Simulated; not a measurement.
# A point defect in Si: Li interstitial, part 2 of 4

A defect calculation: Li interstitial in Si, supercell of 32 sites, in the charges +1, 0.

DFT LDA, scalar-relativistic, plane waves, PAW. The steps go on from the part before.

## (7) Dielectric tensors of the host

Input file input.yaml:

```yaml
crystal:
  lattice:
    - [0.0, 2.700971138, 2.700971138]
    - [2.700971138, 0.0, 2.700971138]
    - [2.700971138, 2.700971138, 0.0]
  atoms:
    - { symbol: Si, position: [0.75, 0.75, 0.75] }
    - { symbol: Si, position: [0.5, 0.5, 0.5] }
basis:
  ecutwfc: 420
kpoints:
  mp_grid: { grid: [10, 10, 10] }
hamiltonian:
  xc: lda
scf:
  occupations: { method: fixed }
output: {}
phonons:
  method: dfpt
  dielectric: true
  rigid_motions: translations
```

The run is started by

```bash
dft run input.yaml --threads 4 --pin off --max-ram 8192MiB --backend cpu --events-out ev --progress --plain --runs-dir out
```

Output:

```text
Warning: RAYON_NUM_THREADS=4 ignored (pool sized by the plan → 4); use --threads N
Engine: dft, x86_64-unknown-linux-gnu
Pseudopotentials: kind: paw
Pseudopotential: Si, paw, valence charge 4, recommended cutoff 420 eV (normal), Si.paw
Functional definition: SPW92
  exchange = slater_x
  correlation = pw_c
Crystal: 2 atoms, lattice volume = 39.408 Å³
Basis set: ecut = 420 eV, 749 PW (Γ), exchange–correlation on 64×64×64 points (8 copies of the dense FFT grid, shifted against one another)
Bands: 8, of which v1, the nominal top of the filled ones, is band 4 counted from 1 (3 counted from 0)
Symmetry: 48 space group operations
k-points: 171 of 1000 (irreducible under 4 space group operations, time reversal used)
Non-local potential: Si, projectors of the file, l = 0: 2, l = 1: 2, l = 2: 2
PAW form: soft (Blöchl's): semilocal exchange-correlation on the pseudo side does not see the compensation charge
PAW frozen core: Si, regenerated for the run's functional, and the local potential with it (the file was generated under x = pbe(κ = 0.804, μ = 0.2195149727645171), c = pbe(β = 0.06672455060314922))
PAW one-centre angular grid: Si, 110 points (default); XC on 64 Gauss nodes
Initial density: superposition of atomic densities (neutral atoms: chi_scale 0, normalization atom), corrected by the library's trained network
Initial wavefunctions: pseudopotential atomic-orbital guess
Functional: x = slater, c = lda
SCF iter   1: F=—  HF=-1217.296674 eV  |F-HF|=—  |Δ(HF+E_count)|=         —  Δρ=4.21e-3  dr2=4.12e-3  ethr=1.77e-3  ⟨swp⟩=4.2  Hψ=9820  notcnv=0  defer=315
preconditioner: auto → none  [insulator: Δε(μ)=0.463 eV  Ē_g=9.486 eV  n_scr=8 (ndim 8)  ℏωp=16.7 eV  f_vac=0.000  ε∞_Penn≈4.1]
SCF iter   2: F=—  HF=-1217.296073 eV  |F-HF|=—  |Δ(HF+E_count)|=   6.01e-4  Δρ=1.95e-3  dr2=8.64e-4  ethr=5.15e-5  ⟨swp⟩=1.9  Hψ=2970  notcnv=0  defer=324
SCF iter   3: F=—  HF=-1217.295907 eV  |F-HF|=—  |Δ(HF+E_count)|=   1.66e-4  Δρ=8.67e-5  dr2=2.63e-6  ethr=1.08e-5  ⟨swp⟩=2.3  Hψ=1889  notcnv=0  defer=330
SCF iter   4: F=—  HF=-1217.295907 eV  |F-HF|=—  |Δ(HF+E_count)|=   3.75e-7  Δρ=2.56e-5  dr2=2.73e-7  ethr=3.29e-8  ⟨swp⟩=2.1  Hψ=2051  notcnv=0  defer=127
SCF iter   5: F=—  HF=-1217.295908 eV  |F-HF|=—  |Δ(HF+E_count)|=   1.56e-7  Δρ=7.62e-6  dr2=1.73e-8  ethr=3.42e-9  ⟨swp⟩=2.0  Hψ=2052  notcnv=0  defer=74
SCF iter   6: F=-1217.295908 eV  HF=-1217.295908 eV  |F-HF|=4.55e-13  |Δ(HF+E_count)|=   5.27e-9  Δρ=1.87e-7  dr2=6.65e-12  ethr=1.25e-12  ⟨swp⟩=7.4  Hψ=10652  notcnv=0
SCF 1 converged in 6 iterations: F = -1217.295908 eV  dr2 = 6.65e-12
NSCF: frozen V_eff on 121 k-points
DFPT response loops at Γ: preconditioner auto → none (the input reference at scf.mixing.eps_inf says where Resta's filter doesn't serve); β = 0.50; Broyden in place of MSR1
── the response to a field inside a basis, on 10×10×10 k-points: an SCF that follows is theirs, and a resumed run solves both again ──
Bands: 5, of which v1, the nominal top of the filled ones, is band 4 counted from 1 (3 counted from 0)
k-points: 110 of 1000 (irreducible under 12 space group operations)
Initial density: handed on by an earlier stage of this run
Initial wavefunctions: pseudopotential atomic-orbital guess (no wavefunctions were taken with the density)
Eigensolver: Dense (110 Hₖ)
SCF iter   1: F=—  HF=-1217.296610 eV  |F-HF|=—  |Δ(HF+E_count)|=         —  Δρ=4.39e-5  dr2=3.88e-7  ethr=1.00e-1
preconditioner: auto → none  [insulator: Δε(μ)=0.612 eV  Ē_g=7.234 eV  n_scr=8 (ndim 8)  ℏωp=16.7 eV  f_vac=0.000  ε∞_Penn≈6.3]
SCF iter   2: F=-1217.296611 eV  HF=-1217.296611 eV  |F-HF|=3.57e-8  |Δ(HF+E_count)|=   7.21e-8  Δρ=2.10e-5  dr2=6.88e-8  ethr=4.85e-9
SCF 1 converged in 2 iterations: F = -1217.296611 eV  dr2 = 6.88e-8
DFPT response loops at Γ: mixed as the last ones told, above
WARN: field response: ε∞ stands inside a basis, on 10×10×10 points; the force constants stand on the 10×10×10 k-mesh, whose period is 12.73 times the interband length at k = (0.0000, 0.0000, 0.0000), direct gap 2.533 eV, under 14: take them and everything formed from them as unconverged, and compare with a denser kpoints.mp_grid
SCF converged after 6 iterations
Free energy (F): -1217.295908 eV
Harris-Foulkes:  -1217.295908 eV  (|F-HF|=4.55e-13)
Internal energy: -1217.295908 eV  (E = F + TS)
E sigma→0 (E₀):  -1217.295908 eV
Fermi energy:    6.219024 eV
--- Per-component energies (eV) ---
  E_band       = 8.796600
  E_kinetic    = 81.471362
  E_local      = -55.917322  (includes V_loc(G=0)·N_el)
  E_nonlocal   = 54.267352
  E_hartree    = 14.688459
  E_xc         = -109.860488
  E_vxc        = -94.575136  (∫ρ·V_xc dr)
  E_paw        = -972.365522  (= ΣΔE_a)
  E_vpaw       = -5.826581  (= ΣTr[D̂ρ^β])
  E_aug_tail   = 0.000011  (compensation charges beyond the density's cutoff)
  E_ewald      = -229.748422
  E_core_change = 0.168661  (= ΣΔE_core)
  E_smearing   = -0.000000  (= −TS)
  E_closure    = 0.000000  (closes the sum)
  Σ components = -1217.295908   (vs F -1217.295908, Δ=0.00e0)
--- Band table (eV; the first three rows and the last of 171) ---
  k-point 0: bands = ["-5.8553", "6.2190", "6.2190", "6.2190", "8.7518", "8.7518", "8.7518", "9.5820"]
  k-point 1: bands = ["-5.7226", "5.0575", "6.0168", "6.0168", "8.7571", "9.0485", "9.0485", "10.5033"]
  k-point 2: bands = ["-5.3305", "3.1726", "5.6313", "5.6313", "8.3902", "9.5588", "9.5588", "12.2504"]
  k-point 170: bands = ["-2.1325", "-0.8986", "1.9853", "2.9007", "9.8023", "10.1565", "11.5640", "12.0360"]
--- Phonons (Γ-DFPT): 1 representative perturbation + reference, on 171 of 1000 k-points (Σ response iterations 3) ---
  k mesh reduced under 4 symmetry operations, with k and −k counted as one. Each operation leaves every solved perturbation unchanged. A smaller set is not considered because the run solves the response to a homogeneous field
  ASR residual: 6.539e-5 → 0.000e0 eV/Å²; symmetrization residual: 5.329e-15 eV/Å²
  ASR residual per site (eV/Å²): 6.54e-5 6.54e-5
  Γ frequencies (cm⁻¹): 0.00 0.00 0.00 513.11 513.11 513.11
  ε∞ (high-frequency dielectric tensor):
       13.263737    -0.000000    -0.000000
       -0.000000    13.263737     0.000000
       -0.000000     0.000000    13.263737
  ε⁰ (static dielectric tensor: ions relaxed, cell fixed):
       13.263737    -0.000000    -0.000000
       -0.000000    13.263737     0.000000
       -0.000000     0.000000    13.263737
  ε⁰ − ε∞ (ionic part):
        0.000000    -0.000000    -0.000000
       -0.000000     0.000000     0.000000
       -0.000000     0.000000     0.000000
  softest optical mode at Γ: 513.11 cm⁻¹; the repairs (sum rule, projections) moved no ω² at Γ by more than (0.80 cm⁻¹)²
  Born effective charges Z* (e; rows j = field, columns β = displacement):
    site 0:
        -0.00000   -0.00000   -0.00000
        -0.00000   -0.00000    0.00000
         0.00000   -0.00000    0.00000
    site 1:
         0.00000    0.00000    0.00000
         0.00000    0.00000   -0.00000
        -0.00000    0.00000   -0.00000
  Z* charge neutrality: 3.465e-4 e pre-enforcement
  solved inside a basis spanned on kpoints, on 10×10×10 k-points, its susceptibility summed on 14×14×14: ε∞ is read to err by 4.0e-2, Z* by 4.3e-3 e (field_mesh: kpoints solves on kpoints)
  optical modes at Γ without the LO–TO term, one row a degenerate level:
      ω (cm⁻¹)  modes    IR ((D/Å)²/amu)
        513.11      3             0.0000
  optical modes at Γ + LO–TO along q̂ = [1.0000, 0.0000, 0.0000]:
      ω (cm⁻¹)  modes    IR ((D/Å)²/amu)
        513.11      3             0.0000
  optical modes at Γ + LO–TO along q̂ = [0.0000, 1.0000, 0.0000]:
      ω (cm⁻¹)  modes    IR ((D/Å)²/amu)
        513.11      3             0.0000
  optical modes at Γ + LO–TO along q̂ = [0.0000, 0.0000, 1.0000]:
      ω (cm⁻¹)  modes    IR ((D/Å)²/amu)
        513.11      3             0.0000
```

Wall time 24 s (4 threads of Intel Xeon at 2.50GHz (Skylake/Cascade Lake), shared host); peak memory 0.51 GiB.

The static tensor (mean 13.26) goes into the defect inputs, where it screens the image charges.

## (8) Reference: the perfect crystal in the supercell

Input file input.yaml:

```yaml
crystal:
  lattice:
    - [-5.401942276, -5.401942276, 5.401942276]
    - [5.401942276, -5.401942276, -5.401942276]
    - [5.401942276, 5.401942276, 5.401942276]
  atoms:
    - { symbol: Si, position: [0.25, 0.75, 0.75] }
    - { symbol: Si, position: [0.0, 0.75, 0.0] }
    - { symbol: Si, position: [0.5, 0.5, 0.75] }
    - { symbol: Si, position: [0.25, 0.5, 0.0] }
    - { symbol: Si, position: [0.0, 0.5, 0.25] }
    - { symbol: Si, position: [0.75, 0.75, 0.25] }
    - { symbol: Si, position: [0.5, 0.75, 0.5] }
    - { symbol: Si, position: [0.0, 0.0, 0.75] }
    - { symbol: Si, position: [0.75, 0.25, 0.75] }
    - { symbol: Si, position: [0.5, 0.25, 0.0] }
    - { symbol: Si, position: [0.25, 0.25, 0.25] }
    - { symbol: Si, position: [0.0, 0.25, 0.5] }
    - { symbol: Si, position: [0.75, 0.5, 0.5] }
    - { symbol: Si, position: [0.75, 0.0, 0.0] }
    - { symbol: Si, position: [0.5, 0.0, 0.25] }
    - { symbol: Si, position: [0.25, 0.0, 0.5] }
    - { symbol: Si, position: [0.25, 0.75, 0.5] }
    - { symbol: Si, position: [0.0, 0.75, 0.75] }
    - { symbol: Si, position: [0.5, 0.5, 0.5] }
    - { symbol: Si, position: [0.25, 0.5, 0.75] }
    - { symbol: Si, position: [0.0, 0.5, 0.0] }
    - { symbol: Si, position: [0.75, 0.75, 0.0] }
    - { symbol: Si, position: [0.5, 0.75, 0.25] }
    - { symbol: Si, position: [0.0, 0.0, 0.5] }
    - { symbol: Si, position: [0.75, 0.25, 0.5] }
    - { symbol: Si, position: [0.5, 0.25, 0.75] }
    - { symbol: Si, position: [0.25, 0.25, 0.0] }
    - { symbol: Si, position: [0.0, 0.25, 0.25] }
    - { symbol: Si, position: [0.75, 0.5, 0.25] }
    - { symbol: Si, position: [0.75, 0.0, 0.75] }
    - { symbol: Si, position: [0.5, 0.0, 0.0] }
    - { symbol: Si, position: [0.25, 0.0, 0.25] }
basis:
  ecutwfc: 420
  xc_grid: 2
kpoints:
  mp_grid: { grid: [3, 3, 3], shift: [0.0, 0.0, 0.0] }
hamiltonian:
  xc: lda
scf:
  occupations: { method: gaussian, width: 0.02 }
output:
  forces: true
  stress: true
  eigenvalues: true
```

The run is started by

```bash
dft run input.yaml --threads 4 --pin off --max-ram 8192MiB --backend cpu --events-out ev --progress --plain --runs-dir out
```

Output, cut to the lines that bear on the results:

```text
Warning: RAYON_NUM_THREADS=4 ignored (pool sized by the plan → 4); use --threads N
[...]
Pseudopotentials: kind: paw
Pseudopotential: Si, paw, valence charge 4, recommended cutoff 420 eV (normal), Si.paw
Functional definition: SPW92
[...]
Crystal: 32 atoms, lattice volume = 630.536 Å³
Basis set: ecut = 420 eV, 12215 PW (Γ), exchange–correlation on 128×128×128 points (8 copies of the dense FFT grid, shifted against one another)
[...]
  atom   4  Si     0.00000000    -0.00000000    -0.00000000
  atom   5  Si     0.00000000    -0.00000000    -0.00000000
  atom   6  Si    -0.00000000    -0.00000000    -0.00000000
  atom   7  Si    -0.00000000    -0.00000000    -0.00000000
  atom   8  Si     0.00000000    -0.00000000    -0.00000000
[...]
--- Stress (GPa, compression-positive) ---
        0.001802       0.000000       0.000000
       -0.000000       0.001802       0.000000
       -0.000000      -0.000000       0.001802
  P = ⅓ Tr σ = 0.0018 GPa (0.018 kbar)
--- Band table (eV) ---
[...]
```

Run time: 14 s. Hardware: 4 threads of Intel Xeon at 2.50GHz (Skylake/Cascade Lake), shared host; peak memory 1.7 GiB.

The supercell's rows, in vectors of the relaxed cell: 1 1 -3; -3 1 1; 1 1 1.

## (9) The defect cell

The extra atom is put at (0.000, 0.000, 0.000) of the supercell, the middle of a void of radius 2.34 Å. A small random displacement (spread 0.06 Å) lets the symmetry of the site break. Its neighbours are 4 Si at 2.34 Å, 6 Si at 2.70 Å.

## (10) Charge state 0

Input file input.yaml:

```yaml
crystal:
  lattice:
    - [-5.401942276, -5.401942276, 5.401942276]
    - [5.401942276, -5.401942276, -5.401942276]
    - [5.401942276, 5.401942276, 5.401942276]
  atoms:
    - { symbol: Si, position: [0.25, 0.75, 0.75] }
    - { symbol: Si, position: [0.00513074, 0.7564110924, 0.0039731561], spin: 0.091 }
    - { symbol: Si, position: [0.5, 0.5, 0.75] }
    - { symbol: Si, position: [0.25, 0.5, 0.0] }
    - { symbol: Si, position: [0.0, 0.5, 0.25] }
    - { symbol: Si, position: [0.75, 0.75, 0.25] }
    - { symbol: Si, position: [0.5, 0.75, 0.5] }
    - { symbol: Si, position: [-0.0038139294, 0.0006961649, 0.7455468528], spin: 0.091 }
    - { symbol: Si, position: [0.75, 0.25, 0.75] }
    - { symbol: Si, position: [0.5, 0.25, 0.0] }
    - { symbol: Si, position: [0.2559438616, 0.26926886, 0.2685726331], spin: 0.091 }
    - { symbol: Si, position: [0.0, 0.25, 0.5] }
    - { symbol: Si, position: [0.75, 0.5, 0.5] }
    - { symbol: Si, position: [0.7372942135, -0.0136277565, -0.0179682981], spin: 0.091 }
    - { symbol: Si, position: [0.5, 0.0, 0.25] }
    - { symbol: Si, position: [0.25, 0.0, 0.5] }
    - { symbol: Si, position: [0.25, 0.75, 0.5] }
    - { symbol: Si, position: [0.0087252182, 0.7523904774, 0.7364741704], spin: 0.091 }
    - { symbol: Si, position: [0.5, 0.5, 0.5] }
    - { symbol: Si, position: [0.25, 0.5, 0.75] }
    - { symbol: Si, position: [0.0, 0.5, 0.0] }
    - { symbol: Si, position: [0.7393017112, 0.7436985706, -0.0057535913], spin: 0.091 }
    - { symbol: Si, position: [0.5, 0.75, 0.25] }
    - { symbol: Si, position: [0.0, 0.0, 0.5] }
    - { symbol: Si, position: [0.75, 0.25, 0.5] }
    - { symbol: Si, position: [0.5, 0.25, 0.75] }
    - { symbol: Si, position: [0.2460685022, 0.2375637694, -0.0029303788], spin: 0.091 }
    - { symbol: Si, position: [0.0142033645, 0.2628349664, 0.2635413099], spin: 0.091 }
    - { symbol: Si, position: [0.75, 0.5, 0.25] }
    - { symbol: Si, position: [0.7529521436, 0.0058810694, 0.734249461], spin: 0.091 }
    - { symbol: Si, position: [0.5, 0.0, 0.0] }
    - { symbol: Si, position: [0.2493700685, -0.0027874137, 0.2536996629], spin: 0.091 }
    - { symbol: Li, position: [0.0014116318, -0.0027167736, -0.0017406427], spin: 0.091 }
  host:
    lattice:
      - [0.0, 2.700971138, 2.700971138]
      - [2.700971138, 0.0, 2.700971138]
      - [2.700971138, 2.700971138, 0.0]
    atoms:
      - { symbol: Si, position: [0.75, 0.75, 0.75] }
      - { symbol: Si, position: [0.5, 0.5, 0.5] }
basis:
  ecutwfc: 420
  xc_grid: 2
kpoints:
  mp_grid: { grid: [3, 3, 3], shift: [0.0, 0.0, 0.0] }
hamiltonian:
  xc: lda
scf:
  occupations: { method: gaussian, width: 0.02 }
output:
  forces: true
  stress: false
  eigenvalues: true
  populations: true
  charged_corrections:
    defect_position: [0.0, 0.0, 0.0]
    epsilon: [[13.2637, 0.0, 0.0], [0.0, 13.2637, 0.0], [0.0, 0.0, 13.2637]]
magnetization:
  spin_polarized: true
relax:
  adjacent_minimum: "off"
  f_tol: 0.025
  max_steps: 45
```

The run is started by

```bash
dft run input.yaml --threads 4 --pin off --max-ram 8192MiB --backend cpu --events-out ev --progress --plain --runs-dir out
```

Output, cut to the lines that bear on the results:

```text
Warning: RAYON_NUM_THREADS=4 ignored (pool sized by the plan → 4); use --threads N
[...]
Pseudopotentials: kind: paw
Pseudopotential: Si, paw, valence charge 4, recommended cutoff 420 eV (normal), Si.paw
Pseudopotential: Li, paw, valence charge 3, recommended cutoff 420 eV (normal), Li.paw
Functional definition: SPW92
[...]
Crystal: 33 atoms, lattice volume = 630.536 Å³
Basis set: ecut = 420 eV, 12215 PW (Γ), exchange–correlation on 128×128×128 points (8 copies of the dense FFT grid, shifted against one another)
[...]
WARN: the starting moments were not kept: the SCF closed with an absolute magnetisation of 4.6e-4 μB, where they sum to 1.001 μB in size (11 sites). That is at most 0.1 of that sum. Measured as dr2_m measures the in/out step, that magnetisation stands 1.6e-9 eV from none, at or under the [...]
relax step   3: F+E_penalty+E_count = -19678.36097026 eV  Δ(F+E_penalty+E_count) = -7.622e-2 eV  max|allowed force component| = 8.515e-3 eV/Å  Δτ_max = 0.0421 Å  (4 SCF iters, dr2 threshold 3.55e-5 eV, accepted)
[...]
spin=Collinear: Resta preconditioning applied to the charge; magnetization (m = ρ↑ − ρ↓) channel mixes plain (no charge-response kernel on spin).
[...]
SCF iter   3: F=-19678.360972 eV  HF=-19678.360972 eV  |F-HF|=1.04e-9  |Δ(HF+E_count)|=   1.28e-7  Δρ=1.13e-6 (↑1.10e-6 ↓1.13e-6)  dr2=4.19e-8  dr2_m=1.64e-11  M=-0.000 μB ∫|m|=0.000 μB  ethr=7.63e-11  ⟨swp⟩=2.6  Hψ=8715  notcnv=0
```

(Part 2 of 4 ends here.)
